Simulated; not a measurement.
# Li: a line through a two-coordinate scan, part 2 of 2

How does the energy of Li (Fm-3m, No. 225; 2 atoms in the cell) vary with equal normal strain along x and y, at amplitude of mode 6 (386 cm⁻¹) = 0.000 Å?

DFT PBEsol+D3(BJ), scalar-relativistic, plane waves, PAW.

### Step 5. Grid point (0.000 Å, −1.33 %)

Input file input.yaml:

```yaml
crystal:
  lattice:
    - [0.0, -2.0676091148, -2.0954789853]
    - [0.0, 2.0676091148, -2.0954789853]
    - [4.1352182296, 0.0, 0.0]
  atoms:
    - { symbol: Li, position: [0.5, 0.5, 0.5] }
    - { symbol: Li, position: [0.0, 0.0, 0.0] }
basis:
  ecutwfc: 520.0
kpoints:
  mp_grid: { grid: [16, 16, 10] }
hamiltonian:
  xc: pbesol
  pseudopotentials: { kind: paw }
  dispersion: d3bj
scf:
  occupations: { method: gaussian, width: 0.15 }
output:
  forces: true
  stress: true
  eigenvalues: true
```

Run with:

```
> dft run input.yaml --threads 1 --pin off --max-ram 2048MiB --backend cpu --events-out ev --progress --plain --runs-dir out
```

The log of the run:

```text
Warning: RAYON_NUM_THREADS=1 ignored (pool sized by the plan → 1); use --threads N
Engine: dft, aarch64-unknown-linux-gnu
Pseudopotentials: kind: paw
Pseudopotential: Li, paw, valence charge 3, recommended cutoff 420 eV (normal), Li.paw
Functional definition: PBEsol
  exchange = pbesol_x
  correlation = pbesol_c
Crystal: 2 atoms, lattice volume = 35.833 Å³
Basis set: ecut = 520 eV, 999 PW (Γ), exchange–correlation on 48×48×64 points (8 copies of the dense FFT grid, shifted against one another)
Bands: 7, of which v1, the nominal top of the filled ones, is band 3 counted from 1 (2 counted from 0)
Symmetry: 16 space group operations
Space group: I4/mmm (ITA 139), of the structure as read, at distance tolerance 3.3e-5 Å
k-points: 438 of 2560
Non-local potential: Li, projectors of the file, l = 0: 3, l = 1: 2, l = 2: 1
PAW form: soft (Blöchl's): semilocal exchange-correlation on the pseudo side does not see the compensation charge
PAW one-centre angular grid: Li, 110 points (default); XC on 64 Gauss nodes
Initial density: superposition of atomic densities (neutral atoms: chi_scale 0, normalization atom), corrected by the library's trained network
Initial wavefunctions: pseudopotential atomic-orbital guess
Functional: x = pbesol(κ = 0.804, μ = 0.12345679012345678), c = pbesol(β = 0.046)
SCF iter   1: F=—  HF=-406.320303 eV  |F-HF|=—  |Δ(HF+E_count)|=         —  Δρ=1.53e-3  dr2=2.57e-4  ethr=1.77e-3  ⟨swp⟩=4.0  Hψ=21429  notcnv=0
preconditioner: auto → none  [metal: Δε(μ)=0.011 eV  Ē_g=6.865 eV  σ=0.150 eV  W_gap=0.04  n_scr=2 (ndim 8)  ℏωp=8.8 eV  f_vac=0.000  D(μ)=0.91/eV (n_scr^D=6)  sad-step TF]
SCF iter   2: F=—  HF=-406.319305 eV  |F-HF|=—  |Δ(HF+E_count)|=   9.98e-4  Δρ=6.88e-4  dr2=5.77e-5  ethr=4.28e-6  ⟨swp⟩=2.0  Hψ=7691  notcnv=0
SCF iter   3: F=—  HF=-406.319126 eV  |F-HF|=—  |Δ(HF+E_count)|=   1.79e-4  Δρ=4.68e-5  dr2=5.18e-7  ethr=9.62e-7  ⟨swp⟩=2.0  Hψ=4343  notcnv=0  defer=1
iter 4 did not close the SCF: its close was put off for the readings that it lacked (scf_convergence_deferred on its scf_iter line)
SCF iter   4: F=-406.319128 eV  HF=-406.319128 eV  |F-HF|=8.83e-10  |Δ(HF+E_count)|=   2.68e-6  Δρ=2.52e-6  dr2=1.22e-9  ethr=8.63e-9  ⟨swp⟩=2.5  Hψ=4164  notcnv=0  defer=1
iter 5 did not close the SCF: its close was put off for the readings that it lacked (scf_convergence_deferred on its scf_iter line)
SCF iter   5: F=-406.319128 eV  HF=-406.319128 eV  |F-HF|=5.68e-14  |Δ(HF+E_count)|=  4.74e-10  Δρ=9.08e-8  dr2=2.86e-12  ethr=2.03e-11  ⟨swp⟩=2.2  Hψ=4297  notcnv=0  defer=1
SCF iter   6: F=-406.319128 eV  HF=-406.319128 eV  |F-HF|=5.68e-14  |Δ(HF+E_count)|=  9.09e-13  Δρ=2.49e-9  dr2=1.51e-15  ethr=1.00e-12  ⟨swp⟩=1.3  Hψ=8032  notcnv=0
SCF 1 converged in 6 iterations: F = -406.319128 eV  dr2 = 1.51e-15
SCF converged after 6 iterations
Free energy (F): -406.319128 eV
Harris-Foulkes:  -406.319128 eV  (|F-HF|=5.68e-14)
Internal energy: -406.308859 eV  (E = F + TS)
E sigma→0 (E₀):  -406.313994 eV
Entropy (-TS):   -0.010269 eV (-5.135 meV/atom)
Fermi energy:    1.418153 eV
--- Per-component energies (eV) ---
  E_band       = -177.098928
  E_kinetic    = 43.242951
  E_local      = -256.294516  (includes V_loc(G=0)·N_el)
  E_nonlocal   = -66.269881
  E_hartree    = 75.804243
  E_xc         = -20.194486
  E_vxc        = -26.161590  (∫ρ·V_xc dr)
  E_paw        = -39.209702  (= ΣΔE_a)
  E_vpaw       = -23.224152  (= ΣTr[D̂ρ^β])
  E_aug_tail   = -0.000227  (compensation charges beyond the density's cutoff)
  E_ewald      = -143.048255
  E_disp       = -0.338986  (pairwise vdW)
  E_smearing   = -0.010269  (= −TS)
  E_closure    = -0.000000  (closes the sum)
  Σ components = -406.319128   (vs F -406.319128, Δ=0.00e0)
--- Forces (eV/Å), atoms counted from 1 ---
  atom   1  Li    -0.00000000    -0.00000000    -0.00000000
  atom   2  Li    -0.00000000     0.00000000    -0.00000000
  max |Σ_I F_I| component: 9.38e-30 eV/Å
--- Stress (GPa, compression-positive) ---
        0.471539       0.000000       0.000000
        0.000000       0.402696       0.000000
        0.000000       0.000000       0.373280
  P = ⅓ Tr σ = 0.4158 GPa (4.158 kbar)
--- Band table (eV; the first three rows and the last of 438) ---
  k-point 0: bands = ["-44.3003", "-44.2592", "-2.2829", "3.1211", "6.6619", "10.5080", "10.5765"]
  k-point 1: bands = ["-44.2993", "-44.2602", "-2.2204", "2.6640", "7.2907", "10.5915", "10.6598"]
  k-point 2: bands = ["-44.2963", "-44.2631", "-2.0321", "1.7675", "8.7008", "10.8416", "10.9094"]
  k-point 437: bands = ["-44.2599", "-44.2599", "5.0912", "5.0912", "5.2784", "5.2784", "6.1092"]
```

Wall time 13 s (1 thread of Arm Neoverse N1, shared host); peak memory 0.42 GiB.

Energy on the map's scale: 1.3 meV.

### Step 6. Grid point (0.000 Å, 1.33 %)

input.yaml: that of step 5 with these lines changed.

```diff
@@ -2,5 +2,5 @@
   lattice:
-    - [0.0, -2.0676091148, -2.0954789853]
-    - [0.0, 2.0676091148, -2.0954789853]
-    - [4.1352182296, 0.0, 0.0]
+    - [0.0, -2.1233488558, -2.0954789853]
+    - [0.0, 2.1233488558, -2.0954789853]
+    - [4.2466977116, 0.0, 0.0]
   atoms:
```

Run with:

```
> dft run input.yaml --threads 1 --pin off --max-ram 2048MiB --backend cpu --events-out ev --progress --plain --runs-dir out
```

The log of the run:

```text
[... 28 lines left out ...]
SCF 1 converged in 6 iterations: F = -406.319021 eV  dr2 = 3.50e-15
SCF converged after 6 iterations
Free energy (F): -406.319021 eV
Harris-Foulkes:  -406.319021 eV  (|F-HF|=0.00e0)
Internal energy: -406.308565 eV  (E = F + TS)
E sigma→0 (E₀):  -406.313793 eV
Entropy (-TS):   -0.010456 eV (-5.228 meV/atom)
Fermi energy:    1.237944 eV
--- Per-component energies (eV) ---
  E_band       = -178.516720
  E_kinetic    = 42.842232
  E_local      = -259.634941  (includes V_loc(G=0)·N_el)
  E_nonlocal   = -66.321812
  E_hartree    = 76.874004
  E_xc         = -20.013406
  E_vxc        = -25.920123  (∫ρ·V_xc dr)
  E_paw        = -39.199854  (= ΣΔE_a)
  E_vpaw       = -23.229867  (= ΣTr[D̂ρ^β])
  E_aug_tail   = -0.000217  (compensation charges beyond the density's cutoff)
  E_ewald      = -140.533817
  E_disp       = -0.320754  (pairwise vdW)
  E_smearing   = -0.010456  (= −TS)
  E_closure    = -0.000000  (closes the sum)
  Σ components = -406.319021   (vs F -406.319021, Δ=0.00e0)
--- Forces (eV/Å), atoms counted from 1 ---
  atom   1  Li     0.00000000    -0.00000000    -0.00000000
  atom   2  Li     0.00000000     0.00000000    -0.00000000
  max |Σ_I F_I| component: 1.56e-30 eV/Å
--- Stress (GPa, compression-positive) ---
       -0.441857       0.000000       0.000000
        0.000000      -0.395040       0.000000
        0.000000       0.000000      -0.383738
  P = ⅓ Tr σ = -0.4069 GPa (-4.069 kbar)
--- Band table (eV; the first three rows and the last of 438) ---
  k-point 0: bands = ["-44.5696", "-44.5369", "-2.4023", "2.7750", "6.1544", "10.1426", "10.2079"]
  k-point 1: bands = ["-44.5688", "-44.5377", "-2.3418", "2.3402", "6.7504", "10.2217", "10.2868"]
  k-point 2: bands = ["-44.5664", "-44.5400", "-2.1599", "1.4855", "8.0872", "10.4582", "10.5228"]
  k-point 437: bands = ["-44.5362", "-44.5362", "4.8186", "4.8186", "4.9984", "4.9984", "5.8405"]
```

Wall time 13 s (1 thread of Arm Neoverse N1, shared host); peak memory 0.43 GiB.

On the map this point reads 1.4 meV.

### Step 7. Point (0.000 Å, 2.67 %)

input.yaml: that of step 6 with these lines changed.

```diff
@@ -2,5 +2,5 @@
   lattice:
-    - [0.0, -2.1233488558, -2.0954789853]
-    - [0.0, 2.1233488558, -2.0954789853]
-    - [4.2466977116, 0.0, 0.0]
+    - [0.0, -2.1514282742, -2.0954789853]
+    - [0.0, 2.1514282742, -2.0954789853]
+    - [4.3028565484, 0.0, 0.0]
   atoms:
```

Run with:

```
> dft run input.yaml --threads 1 --pin off --max-ram 2048MiB --backend cpu --events-out ev --progress --plain --runs-dir out
```

The log of the run:

```text
[... 29 lines left out ...]
SCF 1 converged in 6 iterations: F = -406.315221 eV  dr2 = 1.97e-15
SCF converged after 6 iterations
Free energy (F): -406.315221 eV
Harris-Foulkes:  -406.315221 eV  (|F-HF|=1.71e-13)
Internal energy: -406.304813 eV  (E = F + TS)
E sigma→0 (E₀):  -406.310017 eV
Entropy (-TS):   -0.010408 eV (-5.204 meV/atom)
Fermi energy:    1.153330 eV
--- Per-component energies (eV) ---
  E_band       = -179.201360
  E_kinetic    = 42.651048
  E_local      = -261.268086  (includes V_loc(G=0)·N_el)
  E_nonlocal   = -66.346269
  E_hartree    = 77.398729
  E_xc         = -19.925330
  E_vxc        = -25.802743  (∫ρ·V_xc dr)
  E_paw        = -39.195162  (= ΣΔE_a)
  E_vpaw       = -23.232554  (= ΣTr[D̂ρ^β])
  E_aug_tail   = -0.000215  (compensation charges beyond the density's cutoff)
  E_ewald      = -139.307441
  E_disp       = -0.312088  (pairwise vdW)
  E_smearing   = -0.010408  (= −TS)
  E_closure    = -0.000000  (closes the sum)
  Σ components = -406.315221   (vs F -406.315221, Δ=0.00e0)
--- Forces (eV/Å), atoms counted from 1 ---
  atom   1  Li    -0.00000000    -0.00000000    -0.00000000
  atom   2  Li     0.00000000     0.00000000    -0.00000000
  max |Σ_I F_I| component: 1.94e-30 eV/Å
--- Stress (GPa, compression-positive) ---
       -0.828263       0.000000       0.000000
        0.000000      -0.741885       0.000000
        0.000000       0.000000      -0.717147
  P = ⅓ Tr σ = -0.7624 GPa (-7.624 kbar)
--- Band table (eV; the first three rows and the last of 438) ---
  k-point 0: bands = ["-44.7007", "-44.6716", "-2.4572", "2.6118", "5.9109", "9.9377", "10.0659"]
  k-point 1: bands = ["-44.7000", "-44.6723", "-2.3977", "2.1873", "6.4917", "10.0147", "10.1425"]
  k-point 2: bands = ["-44.6979", "-44.6743", "-2.2189", "1.3522", "7.7940", "10.2451", "10.3718"]
  k-point 437: bands = ["-44.6705", "-44.6705", "4.6015", "4.6015", "4.9554", "4.9554", "5.7056"]
```

Wall time 20 s (1 thread of Arm Neoverse N1, shared host); peak memory 0.44 GiB.

That is 5 meV from the zero.

### Step 8. The run at (0.000 Å, 4.00 %)

input.yaml: that of step 7 with these lines changed.

```diff
@@ -2,5 +2,5 @@
   lattice:
-    - [0.0, -2.1514282742, -2.0954789853]
-    - [0.0, 2.1514282742, -2.0954789853]
-    - [4.3028565484, 0.0, 0.0]
+    - [0.0, -2.1792981447, -2.0954789853]
+    - [0.0, 2.1792981447, -2.0954789853]
+    - [4.3585962894, 0.0, 0.0]
   atoms:
```

Run with:

```
> dft run input.yaml --threads 1 --pin off --max-ram 2048MiB --backend cpu --events-out ev --progress --plain --runs-dir out
```

The log of the run:

```text
[... 28 lines left out ...]
SCF 1 converged in 6 iterations: F = -406.309200 eV  dr2 = 2.01e-15
SCF converged after 6 iterations
Free energy (F): -406.309200 eV
Harris-Foulkes:  -406.309200 eV  (|F-HF|=1.14e-13)
Internal energy: -406.298856 eV  (E = F + TS)
E sigma→0 (E₀):  -406.304028 eV
Entropy (-TS):   -0.010343 eV (-5.172 meV/atom)
Fermi energy:    1.072174 eV
--- Per-component energies (eV) ---
  E_band       = -179.861995
  E_kinetic    = 42.468001
  E_local      = -262.857442  (includes V_loc(G=0)·N_el)
  E_nonlocal   = -66.369446
  E_hartree    = 77.910515
  E_xc         = -19.839870
  E_vxc        = -25.688897  (∫ρ·V_xc dr)
  E_paw        = -39.190665  (= ΣΔE_a)
  E_vpaw       = -23.235027  (= ΣTr[D̂ρ^β])
  E_aug_tail   = -0.000215  (compensation charges beyond the density's cutoff)
  E_ewald      = -138.115925
  E_disp       = -0.303810  (pairwise vdW)
  E_smearing   = -0.010343  (= −TS)
  E_closure    = 0.000000  (closes the sum)
  Σ components = -406.309200   (vs F -406.309200, Δ=0.00e0)
--- Forces (eV/Å), atoms counted from 1 ---
  atom   1  Li    -0.00000000    -0.00000000    -0.00000000
  atom   2  Li    -0.00000000     0.00000000    -0.00000000
  max |Σ_I F_I| component: 9.50e-30 eV/Å
--- Stress (GPa, compression-positive) ---
       -1.172275       0.000000       0.000000
        0.000000      -1.060013       0.000000
        0.000000       0.000000      -1.007722
  P = ⅓ Tr σ = -1.0800 GPa (-10.800 kbar)
--- Band table (eV; the first three rows and the last of 438) ---
  k-point 0: bands = ["-44.8280", "-44.8019", "-2.5084", "2.4568", "5.6767", "9.7427", "9.9305"]
  k-point 1: bands = ["-44.8274", "-44.8026", "-2.4499", "2.0418", "6.2432", "9.8177", "10.0049"]
  k-point 2: bands = ["-44.8255", "-44.8044", "-2.2743", "1.2253", "7.5129", "10.0421", "10.2277"]
  k-point 437: bands = ["-44.8005", "-44.8005", "4.3950", "4.3950", "4.9150", "4.9150", "5.5715"]
```

Run time: 14 s. Hardware: 1 thread of Arm Neoverse N1, shared host; peak memory 0.44 GiB.

On the map this point reads 11 meV.

### Step 9. The line in numbers

This closing draws on all 2 parts.

| equal normal strain along x and y (%) | step | energy (meV) | slope (meV per %) | pressure (GPa) |
| --- | --- | --- | --- | --- |
| −4.00 | 3 | 13 | −6.7 | 1.42 |
| −2.67 | 4 | 5 | −4.3 | 0.90 |
| −1.33 | 5 | 1.3 | −2.0 | 0.42 |
| 0.00 | – | 0 | 0.1 | −0.02 |
| 1.33 | 6 | 1.4 | 1.9 | −0.41 |
| 2.67 | 7 | 5 | 3.7 | −0.76 |
| 4.00 | 8 | 11 | 5.3 | −1.08 |

Energies count from the relaxed high-symmetry cell. Rows without a step come from runs not printed here or follow by symmetry. Slopes come from the forces (and the stress, where the cell changes), not from differences of energies.

What this shows: The lowest point of the line is at 0.00 %, 0 meV from the zero. Energies and slopes round the minimum, fitted together, put the minimum at −0.047 %, with a curvature of about 1.5 meV per %². The highest point computed, at −4.00 %, lies 13 meV above the lowest. This is one cut through a surface in two coordinates; it holds the lowest point sampled, which need not be a minimum. With the other coordinates free, the energies away from the reference would be the same or lower.
